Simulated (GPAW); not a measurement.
Write an ASE script for GPAW 26.7.0 that does the following.

```yaml
Task: single point
Functional: PBE
Potentials_or_basis: GPAW PAW data sets (gpaw-data 1.2.1)
Cutoff: 600 eV
Basis: pw
k_mesh: 8 × 8 × 8
Occupations: fermi-dirac, width 0.05 eV
Spin: no spin polarisation
Hubbard_terms: Hf d U = 5 eV
Maxiter: 120
Convergence: default
```

The structure of HfB lies in HfB.xyz:

```xyz
2
Lattice="0.0000000000 2.3100000000 2.3100000000 2.3100000000 0.0000000000 2.3100000000 2.3100000000 2.3100000000 0.0000000000" Properties=species:S:1:pos:R:3 pbc="T T T"
Hf     2.3100000000      2.3100000000      2.3100000000
B      0.0000000000      0.0000000000      0.0000000000
```

One way to write it, as run:

run.py

```python
from ase.dft.bandgap import bandgap
from ase.io import read, write
from ase.units import GPa
from gpaw import GPAW, PW

atoms = read('HfB.xyz')

calc = GPAW(mode=PW(600),
            xc='PBE',
            kpts={'size': (8, 8, 8), 'gamma': True},
            occupations={'name': 'fermi-dirac', 'width': 0.05},
            setups={'Hf': ':d,5.0'},
            nbands=17,
            maxiter=120,
            txt='gpaw.txt')
atoms.calc = calc
energy = atoms.get_potential_energy()
forces = atoms.get_forces()
stress = atoms.get_stress()
calc.write('gs.gpw')
write('result.traj', atoms)
print(f'Energy: {energy:.6f} eV')
print('Forces (eV/A):')
print(forces.round(4))
print('Stress (GPa):', (stress / GPa).round(3))
print('Fermi level:', round(calc.get_fermi_level(), 4), 'eV')
print(f'Gap: {bandgap(calc)[0]:.4f} eV, direct: {bandgap(calc, direct=True)[0]:.4f} eV')
```

Potentials or basis: GPAW PAW data sets (gpaw-data 1.2.1), pw.

Run with:

```console
$ OMP_NUM_THREADS=1 python run.py
```

Results of the run:

```
Pressure               : 51.5 GPa
Band gap on the k mesh : none (metal or under the smearing width)
```

Caveat: the cutoff is short for stress and forces, so pressures can be off by a GPa or more; the pressure on the cell as given is tens of GPa; U without spin polarisation on a metal has little footing; the U is typed as a test and isn't derived for this compound.

It took 9.9 s on 1 thread of Arm Neoverse V1, on a shared host, peak memory 0.14 GiB.
